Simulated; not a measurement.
MoPd: the effect of target pressure

Crystal: MoPd.

```xyz
2
Lattice="1.3877 0.8012 4.6448 -1.3877 0.8012 4.6448 0.0000 -1.6023 4.6448" Properties=species:S:1:pos:R:3 pbc="T T T"
Pd    0.0000    0.0000    6.9672
Mo    0.0000    0.0000    0.0000
```

The cell comes from a database or a generator and needn't be the stable form of this composition.

Alike in all runs:

- Program: an electronic-structure code
- Task: relaxation of cell and atoms
- Functional: PBEsol
- Potentials or basis: built-in PAW
- Cutoff: 420 eV (not typed: the program's choice for these potentials)
- k mesh: 11 × 11 × 11
- Occupations: fermi-dirac, width 0.05 eV
- Spin: no spin polarisation

Each run relaxes the cell or the atoms first.

```csv
target pressure,relaxed volume (Å³/atom)
0 GPa,14.82
2 GPa,14.70
5 GPa,14.54
10 GPa,?
20 GPa,13.84
30 GPa,13.46
```

Problem. What does the run with target pressure 10 GPa give?

Solution. Relaxed volume 14.28 Å³/atom.

Worked out: In Murnaghan's law V^(-B') rises as a straight line in P. The other rows fit best with B' = 4.2, V0 = 14.82 Å³/atom and B0 = 253 GPa, which gives 14.29 Å³/atom at 10 GPa, against the run's 14.28.

Caveats: the plane-wave basis is chosen anew once the cell has moved, so the energies of steps on either side of that aren't comparable; the PAW data sets come from PBE, with cores solved anew for the run's functional, which leaves a small shift of forces and pressure.

Time and hardware: 6 timed runs behind this (PBEsol cell relaxation; inputs of 2 atoms) took 14 to 19 s of wall time each (median 17 s), on 2 threads of Arm Neoverse V1. Launch command: `dft run input.yaml --threads 2 --pin off --max-ram 5632MiB --backend cpu --events-out ev --progress --plain --runs-dir out`. The hosts were shared with other jobs. The program was a development build.
